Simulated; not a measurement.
# LuAs (Fm-3m): from the first guess to the electronic structure, part 2 of 2

Aim: bring LuAs (Fm-3m) to zero pressure, then compute its bands, density of states and charges.

DFT r²SCAN, scalar-relativistic, plane waves, PAW (the target; the first runs use scalar-relativistic PBE).

## Step 9: The electronic structure

Input file input.yaml:

```yaml
crystal:
  lattice:
    - [0.0, 2.8382440732, 2.8382440732]
    - [2.8382440732, 0.0, 2.8382440732]
    - [2.8382440732, 2.8382440732, 0.0]
  atoms:
    - { symbol: Lu, position: [0.5, 0.5, 0.5] }
    - { symbol: As, position: [0.0, 0.0, 0.0] }
basis:
  ecutwfc: 500
  ecutrho_ratio: 4
kpoints:
  mp_grid: { grid: [10, 10, 10] }
  band_path:
    path:
      - [[0.0, 0.0, 0.0], [0.5, 0.0, 0.5], [0.625, 0.25, 0.625]]
      - [[0.375, 0.375, 0.75], [0.0, 0.0, 0.0], [0.5, 0.5, 0.5], [0.5, 0.25, 0.75], [0.5, 0.0, 0.5]]
    npoints: 14
hamiltonian:
  xc: r2scan
scf:
  occupations: { method: gaussian, width: 0.05 }
  n_extra_bands: 12
output:
  forces: true
  stress: true
  eigenvalues: true
  populations: true
  hubbard: { sites: [{ species: Lu, l: f }] }
  dos: { projected: true, de: 0.02, nscf_kmesh: { grid: [15, 15, 15] } }
  bader: true
```

Started as:

```
> dft run input.yaml --threads 1 --pin off --max-ram 2560MiB --backend cpu --events-out ev --progress --plain --runs-dir out
```

What it wrote:

```text
Warning: RAYON_NUM_THREADS=1 ignored (pool sized by the plan → 1); use --threads N
Lu: projections on atomic orbitals take those of the free atom [Kr 4d10] 4f14 5s2 5p6 5d1 6s2, of charge +0.00 (hamiltonian.pseudopotentials.projection_atoms); the dataset's partial waves leave at most 5.1e-5 of an orbital's norm unspanned inside its sphere
scf.n_extra_bands = 12 over 20 filled bands (N_el = 40.0): the run solves 32 bands
Engine: dft, x86_64-unknown-linux-gnu
Pseudopotentials: kind: paw
Pseudopotential: Lu, paw, valence charge 25, recommended cutoff 500 eV (meta_gga), Lu.paw
Pseudopotential: As, paw, valence charge 15, recommended cutoff 500 eV (meta_gga), As.paw
Functional definition: r2SCAN
  parameter k0 = 0.174
  parameter k1 = 0.065
  parameter a1 = 4.9479
  exchange = r2scan_x(k0 = k0, k1 = k1, a1 = a1)
  correlation = r2scan_c
Crystal: 2 atoms, lattice volume = 45.728 Å³
Basis set: ecut = 500 eV, 1211 PW (Γ), exchange–correlation on 120×120×120 points (64 copies of the dense FFT grid, shifted against one another)
Bands: 32, of which v1, the nominal top of the filled ones, is band 20 counted from 1 (19 counted from 0)
Symmetry: 48 space group operations
Space group: Fm-3m (ITA 225), of the structure as read, at distance tolerance 3.6e-5 Å
k-points: 47 of 1000
Non-local potential: Lu, projectors of the file, l = 0: 3, l = 1: 2, l = 2: 2, l = 3: 3
Non-local potential: As, projectors of the file, l = 0: 2, l = 1: 2, l = 2: 3, l = 3: 1
PAW form: soft (Blöchl's): semilocal exchange-correlation on the pseudo side does not see the compensation charge
PAW frozen core: Lu, regenerated for the run's functional (the file was generated under x = pbe(κ = 0.804, μ = 0.2195149727645171), c = pbe(β = 0.06672455060314922))
PAW frozen core: As, regenerated for the run's functional (the file was generated under x = pbe(κ = 0.804, μ = 0.2195149727645171), c = pbe(β = 0.06672455060314922))
PAW one-centre angular grid: Lu, 974 points (default); XC on 160 Gauss nodes
PAW one-centre angular grid: As, 590 points (default); XC on 160 Gauss nodes
Initial density: superposition of atomic densities (neutral atoms: chi_scale 0, normalization atom), corrected by the library's trained network
Initial wavefunctions: pseudopotential atomic-orbital guess
Functional: x = r2scan, c = r2scan; τ floored in thin density (d = 2e-4 eV/Å³)
SCF iter   1: F=—  HF=-19611.688517 eV  |F-HF|=—  |Δ(HF+E_count)|=         —  Δρ=9.04e-3  dr2=3.88e-2  dr2_τ=1.76e-2  ethr=1.77e-3  ⟨swp⟩=6.1  Hψ=7877  notcnv=0  defer=52
preconditioner: auto → none  [insulator: Δε(μ)=0.309 eV  Ē_g=18.955 eV  σ=0.050 eV  W_gap=0.52  n_scr=14 (ndim 8)  ℏωp=29.1 eV  f_vac=0.000  D(μ)=0.30/eV (n_scr^D=0)  ε∞_Penn≈3.3]
SCF iter   2: F=—  HF=-19611.699600 eV  |F-HF|=—  |Δ(HF+E_count)|=   1.11e-2  Δρ=6.72e-3  dr2=1.24e-2  dr2_τ=3.14e-3  ethr=9.69e-5  ⟨swp⟩=3.1  Hψ=4402  notcnv=0  defer=246
SCF iter   3: F=—  HF=-19611.686579 eV  |F-HF|=—  |Δ(HF+E_count)|=   1.30e-2  Δρ=2.45e-3  dr2=1.22e-3  dr2_τ=2.03e-4  ethr=3.10e-5  ⟨swp⟩=3.1  Hψ=3580  notcnv=0  defer=246
SCF iter   4: F=—  HF=-19611.686831 eV  |F-HF|=—  |Δ(HF+E_count)|=   2.52e-4  Δρ=1.15e-3  dr2=2.23e-4  dr2_τ=2.37e-5  ethr=3.05e-6  ⟨swp⟩=2.0  Hψ=2195  notcnv=0  defer=246
SCF iter   5: F=—  HF=-19611.686934 eV  |F-HF|=—  |Δ(HF+E_count)|=   1.02e-4  Δρ=1.27e-4  dr2=3.48e-6  dr2_τ=1.51e-7  ethr=5.56e-7  ⟨swp⟩=2.0  Hψ=1785  notcnv=0  defer=246
SCF iter   6: F=—  HF=-19611.686936 eV  |F-HF|=—  |Δ(HF+E_count)|=   2.32e-6  Δρ=2.24e-5  dr2=8.82e-8  dr2_τ=2.00e-8  ethr=2.50e-10  ⟨swp⟩=11.8  Hψ=12044  notcnv=0
SCF iter   7: F=-19611.686936 eV  HF=-19611.686936 eV  |F-HF|=5.98e-9  |Δ(HF+E_count)|=   1.08e-7  Δρ=5.14e-6  dr2=6.83e-9  dr2_τ=7.30e-10  ethr=2.21e-10  ⟨swp⟩=4.6  Hψ=6625  notcnv=0
SCF 1 converged in 7 iterations: F = -19611.686936 eV  dr2 = 6.83e-9
NSCF: frozen V_eff on 86 k-points
NSCF: frozen V_eff on 120 k-points
SCF converged after 7 iterations
Free energy (F): -19611.686936 eV
Harris-Foulkes:  -19611.686936 eV  (|F-HF|=5.98e-9)
Internal energy: -19611.686565 eV  (E = F + TS)
E sigma→0 (E₀):  -19611.686751 eV
Entropy (-TS):   -0.000371 eV (-0.185 meV/atom)
Fermi energy:    13.427021 eV
--- Per-component energies (eV) ---
  E_band       = -202.902790
  E_kinetic    = 524.388447
  E_local      = -8215.001386  (includes V_loc(G=0)·N_el)
  E_nonlocal   = -100.947902
  E_hartree    = 3681.799296
  E_xc         = -290.776704
  E_vxc        = -378.865982  (∫ρ·V_xc dr)
  E_paw        = -9230.777375  (= ΣΔE_a)
  E_vpaw       = 583.802051  (= ΣTr[D̂ρ^β])
  E_aug_tail   = 0.000006  (compensation charges beyond the density's cutoff)
  E_vtau       = 20.125296  (kinetic-family band-sum trace: ∫τ·v_τ [+ j·A + Jᵃ·Aᵃ] dr)
  E_ewald      = -5979.591063
  E_core_change = -0.779885  (= ΣΔE_core)
  E_smearing   = -0.000371  (= −TS)
  E_closure    = -0.000000  (closes the sum)
  Σ components = -19611.686936   (vs F -19611.686936, Δ=0.00e0)
--- Forces (eV/Å), atoms counted from 1 ---
  atom   1  Lu     0.00000000    -0.00000000    -0.00000000
  atom   2  As    -0.00000000     0.00000000    -0.00000000
  max |Σ_I F_I| component: 1.15e-28 eV/Å
--- Stress (GPa, compression-positive) ---
       -0.001981      -0.000000      -0.000000
       -0.000000      -0.001981      -0.000000
        0.000000       0.000000      -0.001981
  P = ⅓ Tr σ = -0.0020 GPa (-0.020 kbar)
--- Band table (eV; the first three rows and the last of 47) ---
  k-point 0: bands = ["-44.3662", "-21.7350", "-21.7350", "-21.7177", "-21.7177", "-21.7177", "-14.3623", "-14.3623", "-14.3623", "1.3372", "8.4304", "8.4304", "8.4304", "8.4781", "8.5204", "8.5204", "8.5204", "13.9549", "13.9549", "13.9549", "15.1965", "15.1965", "15.1965", "16.0259", "16.0259", "17.5622", "22.2173", "28.5222", "28.5222", "28.5222", "29.0784", "29.0784"]
  k-point 1: bands = ["-44.3658", "-21.7353", "-21.7353", "-21.7176", "-21.7176", "-21.7176", "-14.3757", "-14.3628", "-14.3628", "1.4653", "8.4269", "8.4359", "8.4359", "8.4799", "8.5172", "8.5172", "8.5205", "12.8841", "13.3458", "13.3458", "15.4362", "15.4362", "15.5389", "16.7632", "16.7632", "18.3698", "22.6355", "26.6820", "27.4684", "27.4684", "29.3955", "29.3955"]
  k-point 2: bands = ["-44.3648", "-21.7359", "-21.7359", "-21.7176", "-21.7173", "-21.7173", "-14.4105", "-14.3643", "-14.3643", "1.8272", "8.4167", "8.4516", "8.4516", "8.4848", "8.5093", "8.5093", "8.5209", "11.2817", "12.4657", "12.4657", "15.7882", "15.9309", "15.9309", "18.2166", "18.2166", "19.9216", "23.3069", "25.2568", "25.7666", "25.7666", "29.3217", "29.3217"]
  k-point 46: bands = ["-44.3611", "-21.7360", "-21.7343", "-21.7174", "-21.7165", "-21.7154", "-14.4520", "-14.4313", "-14.4077", "2.9426", "8.4546", "8.4706", "8.4853", "8.4994", "8.5012", "8.5083", "8.5178", "10.2725", "10.7249", "10.7843", "15.9150", "17.1337", "17.5292", "18.8882", "19.0676", "21.9208", "24.0749", "24.6177", "24.9264", "28.3171", "28.4187", "28.8410"]
--- Löwdin populations: 2 sites ---
  site symbol       q [e]
     0     Lu     24.4444
     1     As     15.5130
  spilling = 0.001067 (of n_electrons = 40.000000)
--- Bader charges: 2 sites ---
  site symbol  charge [e]  shift [e]
     0     Lu      1.7857     0.0001
     1     As     -1.7857     0.0001
  estimated error of the sums over rays = 4.1e-4 e
--- Occupation matrices: 1 shell (Löwdin-built; ε = 2.00e-2, provisional) ---
  Lu0 f_4F: site group Oh (m-3m)
  Lu0 f_4F -      Tr n = 6.9961  λ = 0.999 0.999 0.999 1.000 1.000 1.000 1.000  [7× z3 0.14 (T1u 0.43) T1u(0.43)]
  Tr n, λ and their labels are of the run-group-symmetrised matrices; stabiliser: 96 of 96 elements of G0×{1,Θ} (closed), max defect 6.0e-15 at τ = 4.2e-3
```

Wall time 23 s (1 thread of Intel Xeon 6975P-C (Granite Rapids), shared host); peak memory 0.53 GiB.

In short: volume 22.864 Å³/atom, pressure 0.00 GPa, metallic.

From the band file, the three levels under and over the Fermi level at the path's corners (eV, zero at the Fermi level):

| point | filled | empty |
| --- | --- | --- |
| Γ | -4.91 -4.91 -4.91 | 0.53 0.53 0.53 |
| X | -1.03 -1.03 -0.29 | 3.41 3.80 5.45 |
| U | -3.31 -3.25 -1.71 | 1.56 4.68 4.82 |
| K | -3.31 -3.25 -1.71 | 1.56 4.68 4.82 |
| L | -4.89 -2.26 -2.26 | 4.18 4.54 4.54 |
| W | -2.93 -2.93 -2.84 | 3.33 3.33 3.72 |

Bands that cross the Fermi level on the path (counted from 0), with the number of crossings: 17: 3, 18: 3, 19: 3, 20: 3.

States per cell in windows of 1 eV (zero at the Fermi level), total and by projection:

| from | to | total | Lu 4f | Lu 5d | As 4p |
| --- | --- | --- | --- | --- | --- |
| -7 | -6 | 0.00 | 0.00 | 0.00 | 0.00 |
| -6 | -5 | 2.82 | 2.63 | 0.04 | 0.12 |
| -5 | -4 | 11.96 | 11.28 | 0.17 | 0.40 |
| -4 | -3 | 1.08 | 0.03 | 0.19 | 0.72 |
| -3 | -2 | 2.26 | 0.02 | 0.72 | 1.44 |
| -2 | -1 | 1.60 | 0.02 | 0.47 | 1.07 |
| -1 | 0 | 0.27 | 0.00 | 0.08 | 0.18 |
| 0 | 1 | 0.22 | 0.00 | 0.17 | 0.05 |
| 1 | 2 | 0.58 | 0.00 | 0.47 | 0.08 |
| 2 | 3 | 1.11 | 0.00 | 0.87 | 0.11 |
| 3 | 4 | 1.96 | 0.00 | 1.44 | 0.12 |
| 4 | 5 | 2.76 | 0.00 | 2.00 | 0.20 |
| 5 | 6 | 2.23 | 0.00 | 1.44 | 0.32 |


How the shells are filled (orbitals counted by the eigenvalues of the occupation matrices):

| shell | channel | electrons | over 0.8 | 0.2 to 0.8 | under 0.2 |
| --- | --- | --- | --- | --- | --- |
| Lu 4f (atom 1) | each spin | 7.00 | 7 | 0 | 0 |

## Step 10: Outcome

This closing draws on all 2 parts.

| quantity | value |
| --- | --- |
| space group | Fm-3m (No. 225) |
| conventional cell | a = 5.676 Å, b = 5.676 Å, c = 5.676 Å, α = 90.00°, β = 90.00°, γ = 90.00° |
| volume | 22.864 Å³/atom |
| pressure | 0.00 GPa |
| gap | none (metal) |
| states at the Fermi level | 0.15 per eV per cell |
| Bader charges | Lu +1.79; As -1.79 e |

In words: The last run holds the volume at 22.86 Å³/atom, where the pressure is zero within 0.01 GPa. r²SCAN puts the volume about 1 % below the PBE estimate, which also had a coarser mesh. It comes out metallic, though with only 0.1 states per eV per cell at the Fermi level; the largest share of the states at the Fermi level is Lu 5d (55 % of the projected weight, then As 4p with 44 %). The Bader partition leaves Lu most positive, at +1.79 e. Spin–orbit coupling is left out, though the cell holds Lu; it splits the 4f levels.
